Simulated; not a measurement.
# GdRe: one candidate of a structure search, part 2 of 3

Where does this trial cell of GdRe go when cell and atoms are let free?

DFT PBE, scalar-relativistic, plane waves, PAW. The steps go on from the part before.

## Step 3: Coarse relaxation

Contents of input.yaml:

```yaml
crystal:
  lattice:
    - [3.654856, 0.0, 0.0]
    - [0.0, 3.654856, 0.0]
    - [0.0, 0.0, 3.654856]
  atoms:
    - { symbol: Gd, position: [0.5, 0.5, 0.5], spin: 7.0 }
    - { symbol: Re, position: [0.0, 0.0, 0.0] }
basis:
  ecutwfc: 420
kpoints:
  mp_grid: { grid: [6, 6, 6] }
hamiltonian:
  xc: pbe
scf:
  occupations: { method: gaussian, width: 0.1 }
  lower_state_search: "off"
output:
  forces: true
  stress: true
  eigenvalues: true
  populations: true
magnetization:
  spin_polarized: true
relax:
  adjacent_minimum: "off"
  f_tol: 0.04
  max_steps: 70
  cell: { stress_tol: 0.4 }
```

Launch:

```console
$ dft run input.yaml --threads 1 --pin off --max-ram 2560MiB --backend cpu --events-out ev --progress --plain --runs-dir out
```

Log:

```text
Warning: RAYON_NUM_THREADS=1 ignored (pool sized by the plan → 1); use --threads N
Gd: projections on atomic orbitals take those of the free atom [Kr 4d10] 4f7 5s2 5p6 5d1 6s2, of charge +0.00 (hamiltonian.pseudopotentials.projection_atoms); the dataset's partial waves leave at most 2.5e-4 of an orbital's norm unspanned inside its sphere
[... 9 set-up lines as earlier in the session ...]
Crystal: 2 atoms, lattice volume = 48.821 Å³
Basis set: ecut = 420 eV, 949 PW (Γ), exchange–correlation on 50×50×50 points (8 copies of the dense FFT grid, shifted against one another)
Bands: 24, of which v1, the nominal top of the filled ones, is band 17 counted from 1 (16 counted from 0)
[... 2 set-up lines as earlier in the session ...]
Magnetic group: BNS 221.92 (UNI 1594), of the structure as read, at distance tolerance 3.7e-5 Å
k-points: 20 of 216
[... 6 set-up lines as earlier in the session ...]
Starting moments: Σ|m| = 7 μB on 1 of 2 sites
[... 2 set-up lines as earlier in the session ...]
SCF iter   1: F=—  HF=-20196.362465 eV  |F-HF|=—  |Δ(HF+E_count)|=         —  Δρ=2.42e-1 (↑1.72e-1 ↓2.42e-1)  dr2=2.89e0  dr2_m=1.91e1  M=7.196 μB ∫|m|=7.502 μB  β_m=1.00  ethr=3.10e-3  ⟨swp⟩=4.6  Hψ=3442  notcnv=0
preconditioner: auto → Kerker (q_TF=auto, 2.556 Å⁻¹)  [metal: Δε(μ)=0.013 eV  Ē_g=8.364 eV  σ=0.100 eV  W_gap=0.07  n_scr=18 (ndim 8)  ℏωp=25.5 eV  f_vac=0.000  D(μ)=6.50/eV (n_scr^D=92)]
spin=Collinear: Kerker preconditioning applied to the charge; magnetization (m = ρ↑ − ρ↓) channel mixes plain (no charge-response kernel on spin).
SCF iter   2: F=—  HF=-20193.015873 eV  |F-HF|=—  |Δ(HF+E_count)|=    3.35e0  Δρ=2.21e-2 (↑2.21e-2 ↓2.19e-2)  dr2=2.20e-1  dr2_m=1.61e-1  M=6.796 μB ∫|m|=7.303 μB  β_m=0.30  ethr=3.10e-3  ⟨swp⟩=2.7  Hψ=2236  notcnv=0  defer=41
SCF iter   3: F=—  HF=-20196.016163 eV  |F-HF|=—  |Δ(HF+E_count)|=    3.00e0  Δρ=2.82e-2 (↑1.14e-2 ↓2.82e-2)  dr2=3.22e-1  dr2_m=1.42e-1  M=6.806 μB ∫|m|=7.443 μB  β_m=1.00  ethr=6.67e-4  ⟨swp⟩=2.5  Hψ=2054  notcnv=0  defer=41
SCF iter   4: F=—  HF=-20197.120787 eV  |F-HF|=—  |Δ(HF+E_count)|=    1.10e0  Δρ=8.80e-3 (↑6.51e-3 ↓8.80e-3)  dr2=1.46e-1  dr2_m=5.41e-3  M=6.600 μB ∫|m|=7.520 μB  β_m=0.30  ethr=6.67e-4  ⟨swp⟩=2.5  Hψ=1431  notcnv=0  defer=41
SCF iter   5: F=—  HF=-20197.976992 eV  |F-HF|=—  |Δ(HF+E_count)|=   8.56e-1  Δρ=5.41e-3 (↑5.41e-3 ↓4.03e-3)  dr2=8.63e-3  dr2_m=6.00e-3  M=6.530 μB ∫|m|=7.538 μB  β_m=0.30  ethr=4.42e-4  ⟨swp⟩=2.3  Hψ=1932  notcnv=0  defer=41
SCF iter   6: F=—  HF=-20198.381037 eV  |F-HF|=—  |Δ(HF+E_count)|=   4.04e-1  Δρ=5.26e-3 (↑5.26e-3 ↓3.99e-3)  dr2=1.19e-2  dr2_m=5.58e-3  M=6.484 μB ∫|m|=7.575 μB  β_m=0.30  ethr=2.62e-5  ⟨swp⟩=2.0  Hψ=1583  notcnv=0  defer=41
Mixer restart at iter 6: flushing history
spin-set hold released at iteration 6 (site moments contracting): the magnetisation degrees of freedom join the quasi-Newton model from the next iteration; the mixer history was flushed
SCF iter   7: F=—  HF=-20198.577074 eV  |F-HF|=—  |Δ(HF+E_count)|=   1.96e-1  Δρ=4.03e-3 (↑4.03e-3 ↓3.64e-3)  dr2=2.65e-3  dr2_m=5.33e-3  M=6.448 μB ∫|m|=7.622 μB  β_m=0.65  ethr=2.62e-5  ⟨swp⟩=2.0  Hψ=1414  notcnv=0  defer=41
SCF iter   8: F=—  HF=-20198.786728 eV  |F-HF|=—  |Δ(HF+E_count)|=   2.10e-1  Δρ=4.33e-3 (↑4.33e-3 ↓3.75e-3)  dr2=1.95e-2  dr2_m=4.25e-3  M=6.259 μB ∫|m|=7.785 μB  β_m=0.54  ethr=8.03e-6  ⟨swp⟩=2.2  Hψ=1804  notcnv=0  defer=39
SCF iter   9: F=—  HF=-20198.782922 eV  |F-HF|=—  |Δ(HF+E_count)|=   3.81e-3  Δρ=3.20e-3 (↑2.92e-3 ↓3.20e-3)  dr2=1.93e-4  dr2_m=4.14e-3  M=6.239 μB ∫|m|=7.829 μB  β_m=0.77  ethr=8.03e-6  ⟨swp⟩=2.1  Hψ=1843  notcnv=0  defer=39
SCF iter  10: F=—  HF=-20198.788116 eV  |F-HF|=—  |Δ(HF+E_count)|=   5.19e-3  Δρ=2.84e-3 (↑2.73e-3 ↓2.84e-3)  dr2=1.79e-5  dr2_m=3.46e-3  M=6.132 μB ∫|m|=7.929 μB  β_m=0.88  ethr=5.84e-7  ⟨swp⟩=2.1  Hψ=1647  notcnv=0  defer=36
SCF iter  11: F=—  HF=-20198.802091 eV  |F-HF|=—  |Δ(HF+E_count)|=   1.40e-2  Δρ=9.26e-4 (↑5.38e-4 ↓9.26e-4)  dr2=1.14e-3  dr2_m=8.35e-5  M=5.762 μB ∫|m|=8.302 μB  β_m=0.90  ethr=5.42e-8  ⟨swp⟩=4.1  Hψ=2675  notcnv=0  defer=35
SCF iter  12: F=—  HF=-20198.801870 eV  |F-HF|=—  |Δ(HF+E_count)|=   2.21e-4  Δρ=8.98e-4 (↑6.37e-4 ↓8.98e-4)  dr2=3.13e-4  dr2_m=1.84e-4  M=5.794 μB ∫|m|=8.261 μB  β_m=0.75  ethr=5.42e-8  ⟨swp⟩=3.0  Hψ=2246  notcnv=0  defer=35
SCF iter  13: F=—  HF=-20198.801937 eV  |F-HF|=—  |Δ(HF+E_count)|=   6.67e-5  Δρ=4.57e-4 (↑3.48e-4 ↓4.57e-4)  dr2=3.56e-5  dr2_m=6.35e-5  M=5.784 μB ∫|m|=8.274 μB  β_m=0.88  ethr=5.42e-8  ⟨swp⟩=2.0  Hψ=1573  notcnv=0  defer=35
SCF iter  14: F=—  HF=-20198.801976 eV  |F-HF|=—  |Δ(HF+E_count)|=   3.92e-5  Δρ=2.85e-4 (↑2.15e-4 ↓2.85e-4)  dr2=5.15e-6  dr2_m=2.73e-5  M=5.768 μB ∫|m|=8.298 μB  β_m=0.94  ethr=5.42e-8  ⟨swp⟩=2.2  Hψ=1601  notcnv=0  defer=35
SCF iter  15: F=—  HF=-20198.802003 eV  |F-HF|=—  |Δ(HF+E_count)|=   2.71e-5  Δρ=1.08e-4 (↑7.88e-5 ↓1.08e-4)  dr2=1.07e-6  dr2_m=3.68e-6  M=5.772 μB ∫|m|=8.293 μB  β_m=0.97  ethr=1.56e-8  ⟨swp⟩=2.0  Hψ=1574  notcnv=0  defer=35
SCF iter  16: F=—  HF=-20198.802006 eV  |F-HF|=—  |Δ(HF+E_count)|=   2.79e-6  Δρ=6.32e-5 (↑4.62e-5 ↓6.32e-5)  dr2=2.86e-7  dr2_m=1.31e-6  M=5.773 μB ∫|m|=8.292 μB  β_m=0.98  ethr=3.24e-9  ⟨swp⟩=2.5  Hψ=1448  notcnv=0  defer=35
SCF iter  17: F=-20198.802007 eV  HF=-20198.802007 eV  |F-HF|=4.71e-9  |Δ(HF+E_count)|=   1.55e-6  Δρ=5.93e-6 (↑4.15e-6 ↓5.93e-6)  dr2=3.38e-9  dr2_m=1.10e-8  M=5.774 μB ∫|m|=8.290 μB  ethr=3.03e-10  ⟨swp⟩=8.5  Hψ=4390  notcnv=0
SCF 1 converged in 17 iterations: F = -20198.802007 eV  dr2 = 3.38e-9
relax step   1: F+E_penalty+E_count = -20198.80200737 eV  Δ(F+E_penalty+E_count) = +0.000e0 eV  max|allowed force component| = 3.813e-30 eV/Å  Δτ_max = 0.0000 Å  P = -12.586 GPa  Ω = 48.821 Å³  (17 SCF iters, dr2 threshold 1.00e-7 eV, accepted)
Crystal: 2 atoms, lattice volume = 42.024 Å³
Basis set: ecut = 420 eV, 799 PW (Γ), exchange–correlation on 50×50×50 points (8 copies of the dense FFT grid, shifted against one another)
Initial density: handed on by an earlier stage of this run
Starting moments: Σ|m| = 7 μB on 1 of 2 sites; this step starts from the density that it was given
Initial wavefunctions: those handed on with the density
iter 1 solved again at ethr=2.82e-4 eV; its pass at ethr=3.10e-3 eV (dr2=9.32e-2 eV) is discarded
SCF iter   1: F=—  HF=-20199.074189 eV  |F-HF|=—  |Δ(HF+E_count)|=         —  Δρ=2.93e-2 (↑1.50e-2 ↓2.93e-2)  dr2=9.39e-2  dr2_m=1.81e-1  M=6.069 μB ∫|m|=8.028 μB  β_m=0.30  ethr=2.82e-4  ⟨swp⟩=1.0  Hψ=5480  notcnv=0
preconditioner: auto → Kerker (q_TF=auto, 2.621 Å⁻¹)  [metal: Δε(μ)=0.058 eV  Ē_g=9.388 eV  σ=0.100 eV  W_gap=0.30  n_scr=18 (ndim 8)  ℏωp=27.5 eV  f_vac=0.000  D(μ)=2.73/eV (n_scr^D=26)]
spin=Collinear: Kerker preconditioning applied to the charge; magnetization (m = ρ↑ − ρ↓) channel mixes plain (no charge-response kernel on spin).
SCF iter   2: F=—  HF=-20199.092654 eV  |F-HF|=—  |Δ(HF+E_count)|=   1.85e-2  Δρ=1.94e-2 (↑1.37e-2 ↓1.94e-2)  dr2=1.73e-2  dr2_m=1.04e-1  M=6.066 μB ∫|m|=8.005 μB  β_m=0.51  ethr=2.82e-4  ⟨swp⟩=2.0  Hψ=1598  notcnv=0
SCF iter   3: F=—  HF=-20199.136006 eV  |F-HF|=—  |Δ(HF+E_count)|=   4.34e-2  Δρ=7.72e-3 (↑3.91e-3 ↓7.72e-3)  dr2=1.69e-2  dr2_m=1.12e-2  M=6.071 μB ∫|m|=7.971 μB  β_m=0.50  ethr=5.23e-5  ⟨swp⟩=2.0  Hψ=1942  notcnv=0  defer=1
SCF iter   4: F=—  HF=-20199.138848 eV  |F-HF|=—  |Δ(HF+E_count)|=   2.84e-3  Δρ=1.22e-3 (↑1.22e-3 ↓1.15e-3)  dr2=2.20e-4  dr2_m=4.33e-4  M=6.079 μB ∫|m|=7.932 μB  β_m=0.65  ethr=5.13e-5  ⟨swp⟩=2.0  Hψ=1526  notcnv=0  defer=1
SCF iter   5: F=—  HF=-20199.139551 eV  |F-HF|=—  |Δ(HF+E_count)|=   7.03e-4  Δρ=8.15e-4 (↑7.78e-4 ↓8.15e-4)  dr2=8.93e-5  dr2_m=2.09e-4  M=6.091 μB ∫|m|=7.913 μB  β_m=0.83  ethr=6.67e-7  ⟨swp⟩=2.1  Hψ=1642  notcnv=0  defer=4
SCF iter   6: F=—  HF=-20199.139917 eV  |F-HF|=—  |Δ(HF+E_count)|=   3.66e-4  Δρ=3.43e-4 (↑3.03e-4 ↓3.43e-4)  dr2=4.10e-6  dr2_m=3.97e-5  M=6.112 μB ∫|m|=7.882 μB  β_m=0.91  ethr=2.71e-7  ⟨swp⟩=2.1  Hψ=1630  notcnv=0  defer=4
SCF iter   7: F=—  HF=-20199.139981 eV  |F-HF|=—  |Δ(HF+E_count)|=   6.44e-5  Δρ=1.91e-4 (↑1.79e-4 ↓1.91e-4)  dr2=3.97e-6  dr2_m=1.23e-5  M=6.121 μB ∫|m|=7.872 μB  β_m=0.96  ethr=1.24e-8  ⟨swp⟩=2.6  Hψ=1701  notcnv=0  defer=4
SCF iter   8: F=—  HF=-20199.140005 eV  |F-HF|=—  |Δ(HF+E_count)|=   2.37e-5  Δρ=5.48e-5 (↑2.54e-5 ↓5.48e-5)  dr2=1.06e-6  dr2_m=3.36e-7  M=6.130 μB ∫|m|=7.861 μB  β_m=0.93  ethr=1.20e-8  ⟨swp⟩=2.4  Hψ=1668  notcnv=0  defer=4
SCF iter   9: F=—  HF=-20199.140005 eV  |F-HF|=—  |Δ(HF+E_count)|=   5.60e-7  Δρ=1.19e-5 (↑5.39e-6 ↓1.19e-5)  dr2=4.60e-8  dr2_m=2.18e-8  M=6.131 μB ∫|m|=7.860 μB  β_m=0.97  ethr=6.06e-10  ⟨swp⟩=3.8  Hψ=3896  notcnv=0
SCF iter  10: F=-20199.140005 eV  HF=-20199.140005 eV  |F-HF|=2.23e-9  |Δ(HF+E_count)|=   2.35e-8  Δρ=1.89e-6 (↑1.67e-6 ↓1.89e-6)  dr2=4.80e-9  dr2_m=2.95e-10  M=6.131 μB ∫|m|=7.860 μB  ethr=1.39e-10  ⟨swp⟩=4.3  Hψ=3161  notcnv=0
SCF 2 converged in 10 iterations: F = -20199.140005 eV  dr2 = 4.80e-9
relax step   2: F+E_penalty+E_count = -20199.14000541 eV  Δ(F+E_penalty+E_count) = -3.380e-1 eV  max|allowed force component| = 3.517e-30 eV/Å  Δτ_max = 0.0000 Å  P = -1.547 GPa  Ω = 42.024 Å³  energy of the carried Pulay correction = +2.697e-3 eV  (10 SCF iters, dr2 threshold 2.00e-7 eV, accepted)
Crystal: 2 atoms, lattice volume = 41.221 Å³
iter 1 solved again at ethr=6.62e-6 eV; its pass at ethr=3.10e-3 eV (dr2=2.18e-3 eV) is discarded
SCF iter   1: F=—  HF=-20199.141781 eV  |F-HF|=—  |Δ(HF+E_count)|=         —  Δρ=3.94e-3 (↑1.82e-3 ↓3.94e-3)  dr2=2.23e-3  dr2_m=2.97e-3  M=6.149 μB ∫|m|=7.839 μB  β_m=0.30  ethr=6.62e-6  ⟨swp⟩=1.7  Hψ=5087  notcnv=0
preconditioner: auto → Kerker (q_TF=auto, 2.629 Å⁻¹)  [metal: Δε(μ)=0.018 eV  Ē_g=9.354 eV  σ=0.100 eV  W_gap=0.10  n_scr=18 (ndim 8)  ℏωp=27.7 eV  f_vac=0.000  D(μ)=2.46/eV (n_scr^D=26)]
spin=Collinear: Kerker preconditioning applied to the charge; magnetization (m = ρ↑ − ρ↓) channel mixes plain (no charge-response kernel on spin).
SCF iter   2: F=—  HF=-20199.141994 eV  |F-HF|=—  |Δ(HF+E_count)|=   2.12e-4  Δρ=2.49e-3 (↑1.71e-3 ↓2.49e-3)  dr2=3.75e-4  dr2_m=1.63e-3  M=6.147 μB ∫|m|=7.836 μB  β_m=0.47  ethr=6.62e-6  ⟨swp⟩=2.0  Hψ=1343  notcnv=0
SCF iter   3: F=—  HF=-20199.142667 eV  |F-HF|=—  |Δ(HF+E_count)|=   6.73e-4  Δρ=1.15e-3 (↑5.71e-4 ↓1.15e-3)  dr2=2.68e-4  dr2_m=2.62e-4  M=6.144 μB ∫|m|=7.835 μB  β_m=0.49  ethr=1.13e-6  ⟨swp⟩=2.0  Hψ=1656  notcnv=0
SCF iter   4: F=—  HF=-20199.142777 eV  |F-HF|=—  |Δ(HF+E_count)|=   1.10e-4  Δρ=1.43e-4 (↑1.43e-4 ↓1.08e-4)  dr2=4.18e-6  dr2_m=3.98e-6  M=6.142 μB ∫|m|=7.833 μB  β_m=0.67  ethr=8.13e-7  ⟨swp⟩=2.0  Hψ=1365  notcnv=0
SCF iter   5: F=—  HF=-20199.142789 eV  |F-HF|=—  |Δ(HF+E_count)|=   1.26e-5  Δρ=5.89e-5 (↑5.89e-5 ↓5.83e-5)  dr2=2.11e-6  dr2_m=4.54e-7  M=6.142 μB ∫|m|=7.832 μB  β_m=0.83  ethr=1.27e-8  ⟨swp⟩=2.0  Hψ=1541  notcnv=0
SCF iter   6: F=-20199.142790 eV  HF=-20199.142790 eV  |F-HF|=4.18e-8  |Δ(HF+E_count)|=   8.84e-7  Δρ=1.07e-5 (↑1.07e-5 ↓9.59e-6)  dr2=3.46e-8  dr2_m=3.21e-8  M=6.142 μB ∫|m|=7.831 μB  ethr=6.06e-10  ⟨swp⟩=3.2  Hψ=3681  notcnv=0
SCF 3 converged in 6 iterations: F = -20199.142790 eV  dr2 = 3.46e-8
relax step   3: F+E_penalty+E_count = -20199.14279026 eV  Δ(F+E_penalty+E_count) = -2.785e-3 eV  max|allowed force component| = 3.073e-30 eV/Å  Δτ_max = 0.0000 Å  P = +0.613 GPa  Ω = 41.221 Å³  energy of the carried Pulay correction = +3.043e-3 eV  (6 SCF iters, dr2 threshold 2.00e-7 eV, accepted)
[... 11 lines left out ...]
relax step   4: F+E_penalty+E_count = -20199.14310951 eV  Δ(F+E_penalty+E_count) = -3.192e-4 eV  max|allowed force component| = 8.201e-30 eV/Å  Δτ_max = 0.0000 Å  P = -0.016 GPa  Ω = 41.445 Å³  energy of the carried Pulay correction = +2.945e-3 eV  (6 SCF iters, dr2 threshold 2.00e-7 eV, accepted)
Basis set: ecut = 420 eV, 799 PW (Γ), exchange–correlation on 48×48×48 points (8 copies of the dense FFT grid, shifted against one another)
Initial wavefunctions: pseudopotential atomic-orbital guess (no wavefunctions were taken with the density)
iter 1 solved again at ethr=2.09e-8 eV; its pass at ethr=3.10e-3 eV (dr2=6.89e-6 eV) is discarded
SCF iter   1: F=—  HF=-20199.140563 eV  |F-HF|=—  |Δ(HF+E_count)|=         —  Δρ=2.21e-4 (↑1.95e-4 ↓2.21e-4)  dr2=7.27e-6  dr2_m=3.50e-6  M=6.140 μB ∫|m|=7.838 μB  β_m=0.30  ethr=2.09e-8  ⟨swp⟩=3.9  Hψ=6779  notcnv=0
preconditioner: auto → Kerker (q_TF=auto, 2.627 Å⁻¹)  [metal: Δε(μ)=0.015 eV  Ē_g=9.335 eV  σ=0.100 eV  W_gap=0.09  n_scr=18 (ndim 8)  ℏωp=27.7 eV  f_vac=0.000  D(μ)=2.52/eV (n_scr^D=26)]
spin=Collinear: Kerker preconditioning applied to the charge; magnetization (m = ρ↑ − ρ↓) channel mixes plain (no charge-response kernel on spin).
SCF iter   2: F=—  HF=-20199.140566 eV  |F-HF|=—  |Δ(HF+E_count)|=   3.34e-6  Δρ=1.57e-4 (↑1.39e-4 ↓1.57e-4)  dr2=3.72e-6  dr2_m=1.79e-6  M=6.140 μB ∫|m|=7.838 μB  β_m=0.65  ethr=2.09e-8  ⟨swp⟩=1.0  Hψ=960  notcnv=0
SCF iter   3: F=—  HF=-20199.140566 eV  |F-HF|=—  |Δ(HF+E_count)|=   8.60e-8  Δρ=1.65e-5 (↑1.51e-5 ↓1.65e-5)  dr2=3.94e-7  dr2_m=4.60e-9  M=6.140 μB ∫|m|=7.838 μB  β_m=0.51  ethr=1.13e-8  ⟨swp⟩=2.0  Hψ=1606  notcnv=0
SCF iter   4: F=—  HF=-20199.140568 eV  |F-HF|=—  |Δ(HF+E_count)|=   1.77e-6  Δρ=5.07e-6 (↑4.52e-6 ↓5.07e-6)  dr2=1.24e-8  dr2_m=6.67e-10  M=6.140 μB ∫|m|=7.838 μB  β_m=0.74  ethr=1.19e-9  ⟨swp⟩=2.2  Hψ=1323  notcnv=0
SCF iter   5: F=—  HF=-20199.140568 eV  |F-HF|=—  |Δ(HF+E_count)|=   5.37e-9  Δρ=1.10e-6 (↑1.01e-6 ↓1.10e-6)  dr2=4.13e-10  dr2_m=7.47e-11  M=6.140 μB ∫|m|=7.838 μB  β_m=0.87  ethr=3.88e-12  ⟨swp⟩=3.8  Hψ=3959  notcnv=0
SCF iter   6: F=-20199.140568 eV  HF=-20199.140568 eV  |F-HF|=1.09e-10  |Δ(HF+E_count)|=  4.37e-10  Δρ=3.99e-7 (↑3.12e-7 ↓3.99e-7)  dr2=1.58e-10  dr2_m=2.59e-12  M=6.140 μB ∫|m|=7.838 μB  ethr=1.25e-12  ⟨swp⟩=4.0  Hψ=2761  notcnv=0
SCF 5 converged in 6 iterations: F = -20199.140568 eV  dr2 = 1.58e-10
relax step   5: F+E_penalty+E_count = -20199.14056771 eV  Δ(F+E_penalty+E_count) = +2.542e-3 eV  max|allowed force component| = 3.090e-30 eV/Å  Δτ_max = 0.0000 Å  P = -0.039 GPa  Ω = 41.445 Å³  stress off target by 3.94e-2 GPa  SCF on the basis re-selected at this cell (its energy is not comparable with the rows above)  (6 SCF iters)
basis re-selected at this cell: Δ(F+E_penalty+E_count) = +2.542e-3 eV, ΔP = -0.024 GPa vs the last step (what re-selecting the basis moved, of the pressure what is left beyond the Pulay correction that the steps carried, after the strain that the cell walked since its last selection, with what the two solves' SCF thresholds leave and, on support functions, any second-order correction that the steps lacked; it is no measure of the basis error at this ecutwfc). The dense FFT grid was sized anew with the basis: this SCF ran on 24×24×24 points, the steps before it on 25×25×25, so part of this shift can come from that change (see relax.cell in the input reference). This SCF's stress stands 3.94e-2 GPa from its target on what of the cell is left free (relax.cell.stress_tol is 4.00e-1 GPa) and its largest allowed force component is 3.09e-30 eV/Å (relax.f_tol is 4.00e-2 eV/Å): within both
SCF converged after 6 iterations
Magnetization: 6.1397 μB (19.5699 up, 13.4301 down)
Absolute magnetization: 7.8377 μB (∫|ρ↑−ρ↓|, with the PAW one-centre terms)
Spin contamination: 0.7472 ħ² per cell (⟨S²⟩ above its minimum at these occupations)
Per-site moments (μB) at R_I (Å): [(6.913514628081782, 1.2362695917588262), (-0.76222346330453, 1.2362695917588262)]
Free energy (F): -20199.140568 eV
Harris-Foulkes:  -20199.140568 eV  (|F-HF|=1.09e-10)
Internal energy: -20199.127958 eV  (E = F + TS)
E sigma→0 (E₀):  -20199.134263 eV
Entropy (-TS):   -0.012610 eV (-6.305 meV/atom)
Fermi energy:    17.701439 eV
--- Per-component energies (eV) ---
  E_band       = -61.014012
  E_kinetic    = 946.475503
  E_local      = -2654.456898  (includes V_loc(G=0)·N_el)
  E_nonlocal   = 340.849306
  E_hartree    = 1055.363906
  E_xc         = -637.011365
  E_vxc        = -556.991038  (∫ρ·V_xc dr)
  E_paw        = -15108.694844  (= ΣΔE_a)
  E_vpaw       = -247.617871  (= ΣTr[D̂ρ^β])
  E_aug_tail   = -0.000076  (compensation charges beyond the density's cutoff)
  E_ewald      = -4141.653489
  E_smearing   = -0.012610  (= −TS)
  E_closure    = -0.000000  (closes the sum)
  Σ components = -20199.140568   (vs F -20199.140568, Δ=0.00e0)
--- Forces (eV/Å), atoms counted from 1 ---
  atom   1  Gd    -0.00000000     0.00000000     0.00000000
  atom   2  Re    -0.00000000    -0.00000000    -0.00000000
  max |Σ_I F_I| component: 8.55e-30 eV/Å
--- Stress (GPa, compression-positive) ---
       -0.039432      -0.000000      -0.000000
       -0.000000      -0.039432       0.000000
       -0.000000       0.000000      -0.039432
  P = ⅓ Tr σ = -0.0394 GPa (-0.394 kbar)
--- Band table (eV; the first three rows and the last of 40) ---
  k-point 0 ↑: bands = ["-61.0465", "-25.8777", "-22.8844", "-22.8844", "-22.8844", "-3.1374", "-3.1374", "-3.1374", "11.5542", "14.5295", "14.5295", "14.5631", "14.5631", "14.5631", "14.6046", "14.6046", "14.6046", "14.6435", "18.0521", "18.0521", "18.0521", "21.6151", "21.6151", "25.2016"]
  k-point 1 ↑: bands = ["-61.0461", "-25.8728", "-22.8923", "-22.8828", "-22.8828", "-3.3148", "-3.1314", "-3.1314", "12.1393", "14.3363", "14.5457", "14.5590", "14.5590", "14.6087", "14.6087", "14.6124", "15.0037", "15.0228", "18.0377", "18.0377", "18.2580", "20.8855", "21.8247", "23.1196"]
  k-point 2 ↑: bands = ["-61.0454", "-25.8631", "-22.9078", "-22.8797", "-22.8797", "-3.6499", "-3.1194", "-3.1194", "13.6227", "14.2585", "14.5277", "14.5281", "14.5281", "14.5554", "14.6431", "14.6431", "15.7851", "15.8459", "18.0901", "18.0901", "18.7309", "19.3646", "21.1389", "21.2236"]
  k-point 19 ↓: bands = ["-61.3861", "-23.3858", "-23.3858", "-23.3858", "-22.7195", "-1.5234", "-1.5234", "-1.5234", "16.8418", "16.8418", "16.8418", "17.3427", "17.3427", "17.3427", "18.9339", "19.4589", "19.4589", "19.6988", "19.6988", "19.6988", "19.8438", "19.8438", "19.8438", "22.5253"]
--- Relaxed structure (4 steps of the walk, 4 accepted, 1 SCFs on fresh bases) ---
  F+E_penalty+E_count = -20199.14056771 eV   max|allowed force component| = 3.090e-30 eV/Å   (the final SCF, on the basis selected at the relaxed cell)
  cell:  # Å, volume = 41.4453 Å³
    - [3.4606573652989434, 1.364200377274292e-34, -5.135813185032629e-34]
    - [8.024708101613476e-36, 3.4606573652989434, 0.0]
    - [-7.7037197775489426e-34, 0.0, 3.4606573652989434]
  atoms:
    - { symbol: Gd, position: [0.5, 0.5, 0.5] }
    - { symbol: Re, position: [4.39125815168734e-36, 3.567897248243592e-36, 3.293443613763134e-36] }
--- Löwdin populations: 2 sites ---
  site symbol       q [e]    m [muB]
     0     Gd     18.1332     7.0833
     1     Re     14.7747    -0.9305
  spilling = 0.002791 (of n_electrons = 33.000000)
```

Run time: 12 s. Hardware: 1 thread of Intel Xeon Platinum 8488C (Sapphire Rapids), shared host; peak memory 0.41 GiB.

Relaxation path:

```csv
step,E - E(step 1) (eV/cell),largest force component (eV/Å),pressure (GPa),volume (Å³)
1,0.0000,0.0000,-12.59,48.82
2,-0.3380,0.0000,-1.55,42.02
3,-0.3408,0.0000,0.61,41.22
4,-0.3411,0.0000,-0.02,41.45
5,-0.3386,0.0000,-0.04,41.45
```

Step 1 is the start. Step 5 repeats the geometry before it on a plane-wave basis chosen anew for that cell, so its energy need not be comparable with the rows above.

|  | before | after | change |
| --- | --- | --- | --- |
| a (Å) | 3.655 | 3.461 | -5.3 % |
| b (Å) | 3.655 | 3.461 | -5.3 % |
| c (Å) | 3.655 | 3.461 | -5.3 % |
| volume (Å³/atom) | 24.41 | 20.72 | -15.1 % |
| shortest distance (Å) | 3.165 | 2.997 | -5.3 % |
| space group (0.01 Å) | Pm-3m | Pm-3m | same |

Forces and stress were held to the start's 48 operations: a distortion of lower symmetry was not tested.

Site by site:

```
atom  moment in the atom's sphere (μB)  Löwdin electrons
 Gd1                              6.91             18.13
 Re2                             -0.76             14.77
```

(Continued in part 3 of 3.)
